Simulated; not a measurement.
# V³⁺ in [Ar] 3d2: an all-electron calculation

What are the levels of the vanadium ion V3+, how large are its shells, and how does its energy divide?

Program: a radial shooting solver on a logarithmic mesh, Libxc functionals. Level of theory: non-relativistic Kohn-Sham, PBE, spin-polarised, spherical densities, point nucleus; open shells are filled with parallel spins first. These are calculated values, not measurements, unless marked.

## Step 1: The system

- element: vanadium (Z = 23)
- charge: +3
- electrons: 20
- configuration: [Ar] 3d2

Outer shells as boxes (Hund's rule):

V³⁺
```
[Ar] core
3d [↑ ][↑ ][  ][  ][  ]
```

## Step 2: The calculation

Input:

```text
Z 23
configuration [Ar] 3d2
relativity non-relativistic
functional pbe,pbe
spin polarised
nucleus point
```

Command:

```console
python run_ks.py task.json out
```

This one command runs every case of the session in turn.

Q: Predict the outcome of this run.

The runs gave:

```
                        quantity                   value
                    total energy      -941.75090 hartree
exchange-correlation share of it                  4.67 %
                            −T/E                  0.9992
          highest occupied level       3d up, -38.072 eV
    most extended occupied level  3d up, <r> = 1.17 bohr
 radius at density 0.001 e/bohr³               2.78 bohr
    maxima of the radial density                       3
         ionisation energy, NIST        46.709 (exp.) eV
```

What this shows: 3 principal shells are occupied and 3 maxima appear in the radial density. −T/E = 0.9992, near the virial value of 1. Minus the highest eigenvalue, 38.072 eV, is 82 % of the tabulated ionisation energy (46.709 eV); the potential of a semilocal functional falls off too fast, so its top eigenvalue is too shallow. Open shells are spherical and high-spin; term and fine-structure splittings are not resolved.

**Sources of the measured values.**

NIST reports: ionisation energy of V³⁺ 46.709 ± 0.005 eV.

Timing: the run behind this needed 0.1 s of wall time on one thread of Arm Neoverse V2. The host was shared, so the time is rough.
